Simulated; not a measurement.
**ZrGeS: vacancy-rich cells**

Aim: for ZrGeS, take atoms out of a supercell and find what the vacancies cost and do.

Program: an electronic-structure code. Level of theory: DFT PBE, scalar-relativistic, plane waves, PAW. These are calculated values, not measurements.

1 further run of the same task is left out (set aside as unsound or not needed).

### 1 The system as given

It takes space group P4/nmm (No. 129, tetragonal). Conventional cell: a = 3.648 Å, b = 3.648 Å, c = 8.095 Å, α = 90.00°, β = 90.00°, γ = 90.00°. Around Zr (site symmetry 4mm) lie 5 S at 2.71 to 2.79 Å and 4 Ge at 2.88 Å. Ge (site symmetry -4m2) has 4 Ge at 2.58 Å and 4 Zr at 2.88 Å as nearest neighbours. S (site symmetry 4mm) has 5 Zr at 2.71 to 2.79 Å as nearest neighbours.

Coordinates:

```
CELL_PARAMETERS angstrom
3.64814 0.00000 0.00000
0.00000 3.64814 0.00000
0.00000 0.00000 8.09456
ATOMIC_POSITIONS crystal
Zr 0.00000 0.50000 0.27611
Zr 0.50000 0.00000 0.72389
Ge 0.00000 0.00000 0.00000
Ge 0.50000 0.50000 0.00000
S 0.00000 0.50000 0.62087
S 0.50000 0.00000 0.37913
```

This cell was relaxed beforehand with the same method: volume 17.96 Å³/atom, gap on the mesh none (metal).

Reference energy of this cell: -18768.7329 eV (6 atoms, 10×10×6 mesh, zero smearing).

### 2 Next cell: 1 of 8 Zr atoms taken out at random

From a supercell with 8 Zr sites, 1 are emptied at random; the cell stays neutral and all atoms are shaken by 0.02 Å.

The cell holds 7 Zr, 8 Ge, 8 S: a = 7.296 Å, b = 7.296 Å, c = 8.095 Å, α = 90.00°, β = 90.00°, γ = 90.00°.

### 3 Relaxation without symmetry, coarse mesh

Cell and atoms move without symmetry, on a coarse mesh with loose thresholds.

input.yaml reads:

```yaml
crystal:
  lattice:
    - [0.0, -7.2962845394, 0.0]
    - [7.2962845394, 0.0, 0.0]
    - [0.0, 0.0, 8.0945584009]
  atoms:
    - { symbol: Zr, position: [0.2555310382, 0.9989823008, 0.2778432788] }
    - { symbol: Zr, position: [0.7527541515, 0.0006855335, 0.2724586808] }
    - { symbol: Zr, position: [0.2528553929, 0.499233867, 0.276380292] }
    - { symbol: Zr, position: [0.7478005698, 0.4984298524, 0.279231083] }
    - { symbol: Zr, position: [0.5033886004, 0.2549678264, 0.7222216025] }
    - { symbol: Zr, position: [0.0025450112, 0.2519039333, 0.718237192] }
    - { symbol: Zr, position: [0.9996668114, 0.7520688051, 0.7217366213] }
    - { symbol: Ge, position: [0.0001944275, 0.0008964982, 0.0014622628] }
    - { symbol: Ge, position: [0.5028860242, 0.0025740343, 0.9976680897] }
    - { symbol: Ge, position: [0.0063699298, 0.5037303846, 0.9999877863] }
    - { symbol: Ge, position: [0.498959946, 0.5061791767, 0.9973709038] }
    - { symbol: Ge, position: [0.248032959, 0.2505715541, 0.9983883861] }
    - { symbol: Ge, position: [0.7471216492, 0.2505529128, 0.0022315776] }
    - { symbol: Ge, position: [0.249226315, 0.7481726834, 0.9957018294] }
    - { symbol: Ge, position: [0.752754594, 0.7473584106, 0.9977601343] }
    - { symbol: S, position: [0.2512712865, 0.4993798888, 0.6229407209] }
    - { symbol: S, position: [0.7520170955, 0.4986855332, 0.6217245097] }
    - { symbol: S, position: [0.2528985095, 0.9985557711, 0.6177358109] }
    - { symbol: S, position: [0.7514412913, 0.0014402949, 0.6172948624] }
    - { symbol: S, position: [0.0009798917, 0.2475746629, 0.3738066258] }
    - { symbol: S, position: [0.5001718694, 0.2478904233, 0.3786164259] }
    - { symbol: S, position: [0.9992752578, 0.7493943852, 0.3774231122] }
    - { symbol: S, position: [0.4979090921, 0.7497178098, 0.3817443081] }
  symmetry: { detect: false }
basis:
  ecutwfc: 420
kpoints:
  mp_grid: { grid: [2, 2, 2], shift: [0.5, 0.5, 0.5] }
hamiltonian:
  xc: pbe
scf:
  occupations: { method: gaussian, width: 0.1 }
  lower_state_search: "off"
output:
  forces: true
  stress: true
  eigenvalues: true
relax:
  adjacent_minimum: "off"
  f_tol: 0.04
  max_steps: 50
  cell: { stress_tol: 0.3 }
```

Run with:

```sh
dft run input.yaml --threads 4 --pin off --max-ram 9216MiB --backend cpu --events-out ev --progress --plain --runs-dir out
```

The program printed, shortened:

```text
Warning: RAYON_NUM_THREADS=4 ignored (pool sized by the plan → 4); use --threads N
[...]
Pseudopotentials: kind: paw
Pseudopotential: Zr, paw, valence charge 12, recommended cutoff 420 eV (normal), Zr.paw
Pseudopotential: Ge, paw, valence charge 14, recommended cutoff 420 eV (normal), Ge.paw
Pseudopotential: S, paw, valence charge 6, recommended cutoff 420 eV (normal), S.paw
Functional definition: PBE
[...]
Crystal: 23 atoms, lattice volume = 430.920 Å³
Basis set: ecut = 420 eV, 8395 PW (Γ), exchange–correlation on 100×100×120 points (8 copies of the dense FFT grid, shifted against one another)
Bands: 147, of which v1, the nominal top of the filled ones, is band 122 counted from 1 (121 counted from 0)
Symmetry: 1 space group operations
k-points: 4 of 8 (time reversal used)
[...]
SCF iter   1: F=—  HF=-70887.195995 eV  |F-HF|=—  |Δ(HF+E_count)|=         —  Δρ=6.25e-3  dr2=8.73e-1  ethr=1.77e-3  ⟨swp⟩=6.0  Hψ=2353  notcnv=0
[...]
relax step   1: F+E_penalty+E_count = -70887.07462428 eV  Δ(F+E_penalty+E_count) = +0.000e0 eV  max|allowed force component| = 1.325e0 eV/Å  Δτ_max = 0.0000 Å  P = -0.847 GPa  Ω = 430.920 Å³  (9 SCF iters, dr2 threshold 1.00e-7 eV, accepted)
[...]
relax step   4: F+E_penalty+E_count = -70887.54117125 eV  Δ(F+E_penalty+E_count) = -2.873e-3 eV  max|allowed force component| = 1.624e-2 eV/Å  Δτ_max = 0.0133 Å  P = -0.014 GPa  Ω = 428.126 Å³  energy of the carried Pulay correction = +4.122e-4 eV  (6 SCF iters, dr2 threshold 4.38e-7 eV, accepted)
[...]
relax step   5: F+E_penalty+E_count = -70887.54081625 eV  Δ(F+E_penalty+E_count) = +3.550e-4 eV  max|allowed force component| = 1.631e-2 eV/Å  Δτ_max = 0.0000 Å  P = -0.014 GPa  Ω = 428.126 Å³  stress off target by 1.06e-1 GPa  SCF on the basis re-selected at this cell (its energy is not [...]
SCF converged after 5 iterations
Free energy (F): -70887.540816 eV
[...]
E sigma→0 (E₀):  -70887.512128 eV
Entropy (-TS):   -0.057377 eV (-2.495 meV/atom)
Fermi energy:    11.987819 eV
[...]
```

### 4 The output, continued: 1 of 8 Zr atoms taken out at random

Output, continued:

```text
  E_vxc        = -2572.920744  (∫ρ·V_xc dr)
  E_paw        = -41632.632028  (= ΣΔE_a)
  E_vpaw       = -3094.329715  (= ΣTr[D̂ρ^β])
  E_aug_tail   = 0.002701  (compensation charges beyond the density's cutoff)
  E_ewald      = -19299.231114
  E_smearing   = -0.057377  (= −TS)
  E_closure    = -0.000000  (closes the sum)
  Σ components = -70887.540816   (vs F -70887.540816, Δ=0.00e0)
--- Forces (eV/Å), atoms counted from 1 ---
  atom   1  Zr    -0.01289439    -0.01566224    -0.00467498
  atom   2  Zr    -0.01521645     0.01422678    -0.00954741
  atom   3  Zr     0.01014306    -0.01441149    -0.00428948
  atom   4  Zr     0.00900639     0.01631090    -0.00227329
  atom   5  Zr     0.00566970    -0.00006444     0.00230964
  atom   6  Zr     0.00495362     0.00220754    -0.00339311
  atom   7  Zr     0.00212380     0.00082709     0.01125700
  atom   8  Ge     0.00637910     0.00043469     0.00519578
  atom   9  Ge    -0.00618174     0.00363461     0.00214879
  atom  10  Ge     0.00220540     0.00190863     0.00355445
  atom  11  Ge     0.01192164    -0.00483235     0.00401422
  atom  12  Ge    -0.00746235    -0.00115011     0.00457454
  atom  13  Ge    -0.00063695    -0.00083890     0.00491343
  atom  14  Ge    -0.00049697    -0.00986653    -0.00121084
  atom  15  Ge    -0.00035548     0.00971159    -0.00077437
  atom  16  S     -0.00066707     0.00003544    -0.00140051
  atom  17  S     -0.00211112    -0.00234149    -0.00077306
  atom  18  S     -0.00192805    -0.00443433    -0.00382810
  atom  19  S     -0.00116913     0.00417456    -0.00522572
  atom  20  S      0.00097078     0.00021767    -0.00062243
  atom  21  S     -0.00190458    -0.00072249     0.00131268
  atom  22  S      0.00152431    -0.00027620     0.00011940
  atom  23  S     -0.00387491     0.00090833    -0.00138579
  max |Σ_I F_I| component: 2.73e-6 eV/Å
--- Stress (GPa, compression-positive) ---
       -0.100315      -0.020589      -0.018597
       -0.020589       0.037009       0.001969
       -0.018597       0.001969       0.021519
  P = ⅓ Tr σ = -0.0139 GPa (-0.139 kbar)
--- Band table (eV) ---
  k-point 0: bands = ["-37.5721", "-37.5652", "-37.5626", "-37.5560", "-37.4758", "-37.4748", "-37.2204", "-15.7080", "-15.6988", "-15.6758", "-15.6693", "-15.6265", "-15.6123", "-15.6102", "-15.5977", "-15.5619", "-15.5556", "-15.5500", "-15.5498", "-15.5444", "-15.5425", "-15.5371", "-15.5303", "-15.4665", "-15.4611", "-15.3196", "-15.2490", "-15.2486", "-12.8650", "-12.7761", "-12.7628", "-12.7529", "-12.7316", "-12.6888", "-12.6813", "-12.6802", "-12.6224", "-12.6207", "-12.6178", "-12.6111", "-12.6071", "-12.6039", "-12.6022", "-12.5878", "-12.5768", "-12.5641", "-12.5640", "-12.5552", "-12.5541", "-12.5505", "-12.5424", "-12.5400", "-12.5323", "-12.5126", "-12.5040", "-12.4992", "-12.4959", "-12.4920", "-12.4807", "-12.4759", "-12.4478", "-12.4460", "-12.4434", "-12.4374", "-12.4190", "-12.4160", "-12.4016", "-12.3940", "-1.9856", "-1.4085", "-1.2376", "-0.9878", "-0.7556", "-0.5494", "-0.5326", "-0.4499", "0.1231", "1.2676", "1.3058", "2.5989", "3.8402", "3.9064", "4.5033", "6.1400", "6.1986", "6.3478", "6.6561", "6.7009", "6.8670", "6.8828", "7.0997", "7.1126", "7.5091", "7.7821", "7.9534", "8.0284", "8.0689", "8.1344", "8.2422", "8.3720", "8.6449", "8.6628", "8.7394", "8.9170", "8.9645", "9.0266", "9.1330", "9.1414", "9.5011", "9.7150", "9.7607", "9.8369", "9.9448", "10.2956", "10.3123", "10.5896", "10.6322", "10.8581", "10.9170", "11.1109", "11.3690", "11.9055", "12.0651", "12.3648", "13.1829", "13.4311", "13.4767", "13.5049", "13.6757", "13.7620", "13.8323", "13.8495", "13.9028", "14.0117", "14.0544", "14.1293", "14.2068", "14.2476", "14.3503", "14.4603", "14.5826", "14.6795", "14.7609", "15.0453", "15.1373", "15.1911", "15.2132"]
  k-point 1: bands = ["-37.5721", "-37.5652", "-37.5626", "-37.5560", "-37.4758", "-37.4748", "-37.2204", "-15.7080", "-15.6988", "-15.6758", "-15.6693", "-15.6265", "-15.6123", "-15.6102", "-15.5977", "-15.5619", "-15.5556", "-15.5500", "-15.5498", "-15.5444", "-15.5425", "-15.5371", "-15.5303", "-15.4665", "-15.4611", "-15.3196", "-15.2490", "-15.2486", "-12.8650", "-12.7761", "-12.7628", "-12.7529", "-12.7316", "-12.6888", "-12.6813", "-12.6802", "-12.6224", "-12.6207", "-12.6178", "-12.6111", "-12.6071", "-12.6039", "-12.6022", "-12.5878", "-12.5768", "-12.5641", "-12.5640", "-12.5552", "-12.5541", "-12.5505", "-12.5424", "-12.5400", "-12.5323", "-12.5126", "-12.5040", "-12.4992", "-12.4959", "-12.4920", "-12.4807", "-12.4759", "-12.4478", "-12.4460", "-12.4434", "-12.4374", "-12.4190", "-12.4160", "-12.4016", "-12.3940", "-1.9855", "-1.4085", "-1.2376", "-0.9878", "-0.7557", "-0.5494", "-0.5326", "-0.4499", "0.1232", "1.2676", "1.3058", "2.5990", "3.8401", "3.9063", "4.5033", "6.1400", "6.1986", "6.3479", "6.6557", "6.7009", "6.8675", "6.8827", "7.0998", "7.1131", "7.5095", "7.7821", "7.9534", "8.0284", "8.0692", "8.1337", "8.2421", "8.3717", "8.6450", "8.6628", "8.7399", "8.9167", "8.9640", "9.0265", "9.1326", "9.1412", "9.5008", "9.7149", "9.7609", "9.8368", "9.9449", "10.2966", "10.3118", "10.5896", "10.6320", "10.8575", "10.9170", "11.1114", "11.3693", "11.9054", "12.0652", "12.3647", "13.1827", "13.4301", "13.4773", "13.5049", "13.6756", "13.7642", "13.8330", "13.8499", "13.9032", "14.0114", "14.0543", "14.1294", "14.2060", "14.2478", "14.3501", "14.4602", "14.5825", "14.6799", "14.7607", "15.0452", "15.1369", "15.1918", "15.2136"]
  k-point 2: bands = ["-37.5721", "-37.5652", "-37.5626", "-37.5560", "-37.4758", "-37.4748", "-37.2204", "-15.7079", "-15.6989", "-15.6758", "-15.6693", "-15.6264", "-15.6124", "-15.6101", "-15.5978", "-15.5613", "-15.5559", "-15.5505", "-15.5498", "-15.5444", "-15.5425", "-15.5370", "-15.5302", "-15.4665", "-15.4612", "-15.3196", "-15.2493", "-15.2483", "-12.8653", "-12.7765", "-12.7623", "-12.7530", "-12.7315", "-12.6876", "-12.6813", "-12.6799", "-12.6227", "-12.6208", "-12.6177", "-12.6110", "-12.6074", "-12.6035", "-12.6023", "-12.5891", "-12.5767", "-12.5637", "-12.5634", "-12.5551", "-12.5543", "-12.5509", "-12.5428", "-12.5403", "-12.5320", "-12.5128", "-12.5042", "-12.4992", "-12.4958", "-12.4920", "-12.4808", "-12.4760", "-12.4476", "-12.4459", "-12.4435", "-12.4374", "-12.4188", "-12.4158", "-12.4015", "-12.3939", "-1.9861", "-1.4073", "-1.2378", "-0.9880", "-0.7564", "-0.5481", "-0.5321", "-0.4512", "0.1228", "1.2643", "1.3125", "2.5933", "3.8317", "3.9080", "4.5155", "6.1408", "6.1991", "6.3479", "6.6557", "6.7012", "6.8658", "6.8825", "7.1071", "7.1133", "7.5108", "7.7822", "7.9534", "8.0263", "8.0677", "8.1338", "8.2409", "8.3687", "8.6453", "8.6621", "8.7359", "8.9154", "8.9614", "9.0250", "9.1317", "9.1421", "9.5007", "9.7078", "9.7595", "9.8384", "9.9435", "10.2948", "10.3136", "10.5917", "10.6334", "10.8566", "10.9147", "11.1095", "11.3700", "11.9058", "12.0752", "12.3687", "13.1834", "13.4304", "13.4803", "13.5051", "13.6745", "13.7648", "13.8326", "13.8505", "13.9005", "14.0123", "14.0563", "14.1331", "14.2076", "14.2504", "14.3540", "14.4628", "14.5851", "14.6806", "14.7603", "15.0457", "15.1385", "15.1936", "15.2170"]
  k-point 3: bands = ["-37.5721", "-37.5652", "-37.5626", "-37.5560", "-37.4758", "-37.4748", "-37.2204", "-15.7079", "-15.6989", "-15.6758", "-15.6693", "-15.6264", "-15.6124", "-15.6101", "-15.5978", "-15.5613", "-15.5559", "-15.5505", "-15.5498", "-15.5444", "-15.5425", "-15.5370", "-15.5302", "-15.4665", "-15.4612", "-15.3196", "-15.2493", "-15.2483", "-12.8653", "-12.7765", "-12.7623", "-12.7530", "-12.7315", "-12.6876", "-12.6813", "-12.6799", "-12.6227", "-12.6208", "-12.6177", "-12.6110", "-12.6074", "-12.6035", "-12.6023", "-12.5891", "-12.5767", "-12.5637", "-12.5634", "-12.5551", "-12.5543", "-12.5509", "-12.5428", "-12.5403", "-12.5320", "-12.5128", "-12.5042", "-12.4992", "-12.4958", "-12.4920", "-12.4808", "-12.4760", "-12.4476", "-12.4459", "-12.4435", "-12.4374", "-12.4188", "-12.4158", "-12.4015", "-12.3939", "-1.9862", "-1.4073", "-1.2378", "-0.9880", "-0.7563", "-0.5481", "-0.5321", "-0.4512", "0.1227", "1.2642", "1.3126", "2.5932", "3.8319", "3.9080", "4.5155", "6.1408", "6.1992", "6.3477", "6.6560", "6.7012", "6.8653", "6.8826", "7.1071", "7.1129", "7.5105", "7.7824", "7.9533", "8.0262", "8.0675", "8.1345", "8.2409", "8.3687", "8.6452", "8.6621", "8.7355", "8.9154", "8.9619", "9.0252", "9.1320", "9.1424", "9.5010", "9.7078", "9.7595", "9.8382", "9.9431", "10.2938", "10.3139", "10.5921", "10.6334", "10.8571", "10.9148", "11.1090", "11.3698", "11.9060", "12.0752", "12.3687", "13.1834", "13.4315", "13.4798", "13.5050", "13.6748", "13.7626", "13.8320", "13.8503", "13.9000", "14.0126", "14.0562", "14.1330", "14.2084", "14.2503", "14.3540", "14.4631", "14.5853", "14.6800", "14.7605", "15.0457", "15.1388", "15.1931", "15.2167"]
--- Relaxed structure (4 steps of the walk, 4 accepted, 1 SCFs on fresh bases) ---
  F+E_penalty+E_count = -70887.54081625 eV   max|allowed force component| = 1.631e-2 eV/Å   (the final SCF, on the basis selected at the relaxed cell)
  cell:  # Å, volume = 428.1258 Å³
    - [-0.0024795363769068023, -7.236534050027414, 0.00012950036100402887]
    - [7.244293388231508, 0.0024795363769068023, 0.0010655490916794664]
    - [0.0011821289733219022, -0.0001436687713348068, 8.166666516941758]
  atoms:
    - { symbol: Zr, position: [0.25483123862694707, 0.9966763181240187, 0.285346227425957] }
    - { symbol: Zr, position: [0.747421288038955, -0.0032877076747494962, 0.2855226614181271] }
    - { symbol: Zr, position: [0.25487350825788396, 0.5041874345079765, 0.28544313152261513] }
    - { symbol: Zr, position: [0.7474142632390125, 0.5041844251876563, 0.2853061056935282] }
    - { symbol: Zr, position: [0.5011340270851214, 0.2502913899348365, 0.7127603741770957] }
    - { symbol: Zr, position: [0.0011511504205804106, 0.25035268486420054, 0.7087437619281306] }
    - { symbol: Zr, position: [1.0011462218966545, 0.7503084037313966, 0.7126816170902831] }
    - { symbol: Ge, position: [0.00106083309821585, -0.000943989607966689, 0.0022315425339092736] }
    - { symbol: Ge, position: [0.5012630328454059, -0.001700122311538595, 0.9927728181414205] }
    - { symbol: Ge, position: [0.0012289802514958083, 0.5015916406720626, 1.0022525601737238] }
    - { symbol: Ge, position: [0.5009875066877542, 0.5024366602556989, 0.992607339107849] }
    - { symbol: Ge, position: [0.252265635871829, 0.2504958980284892, 1.0022886926713153] }
    - { symbol: Ge, position: [0.749972908074556, 0.25034206767515715, 0.002284216133876874] }
    - { symbol: Ge, position: [0.2533175598047165, 0.7503477879389441, 0.9926348586040937] }
    - { symbol: Ge, position: [0.7489516903612913, 0.7504103020517348, 0.9926319303229203] }
    - { symbol: S, position: [0.2485088976591069, 0.49769315466978914, 0.620336258517876] }
    - { symbol: S, position: [0.7538299723559176, 0.49760744276609303, 0.620250295410066] }
    - { symbol: S, position: [0.24831424315888698, 1.003180972643614, 0.6203153716126495] }
    - { symbol: S, position: [0.7538507895208272, 0.0030671596391570162, 0.6204379406481556] }
    - { symbol: S, position: [0.001137842488158849, 0.25041134230192347, 0.37659606405378393] }
    - { symbol: S, position: [0.5011166602484636, 0.250439566823018, 0.37886421593834524] }
    - { symbol: S, position: [1.0011277468997017, 0.7503721321862743, 0.3788615989406711] }
    - { symbol: S, position: [0.5011457170085168, 0.7504815779922142, 0.37879651423360694] }
```

Wall time 69 s (4 threads of Intel Xeon Platinum 8259CL at 2.50GHz (Skylake/Cascade Lake), shared host); peak memory 1.6 GiB.

Step by step:

| step | energy from step 1 (eV/cell) | largest force component (eV/Å) | pressure (GPa) | volume (Å³) |
| --- | --- | --- | --- | --- |
| 1 | 0.0000 | 1.3245 | -0.85 | 430.92 |
| 2 | -0.2220 | 0.9696 | -0.06 | 431.46 |
| 3 | -0.4637 | 0.0611 | 0.32 | 426.91 |
| 4 | -0.4665 | 0.0162 | -0.01 | 428.13 |
| 5 | -0.4662 | 0.0163 | -0.01 | 428.13 |

Step 1 is the start. Step 5 repeats the geometry before on a plane-wave basis chosen anew for that cell, so the energy can jump there without any move; the table keeps such jumps.

| input's cell | before | after | change |
| --- | --- | --- | --- |
| a (Å) | 7.296 | 7.237 | -0.8 % |
| b (Å) | 7.296 | 7.244 | -0.7 % |
| c (Å) | 8.095 | 8.167 | +0.9 % |
| α (°) | 90.00 | 89.98 | -0.02° |
| γ (°) | 90.00 | 90.04 | +0.04° |
| volume (Å³/atom) | 18.74 | 18.61 | -0.6 % |

Largest move: Zr2, 0.12 Å, apart from the change of the cell.

(Continued in part 2 of 2.)
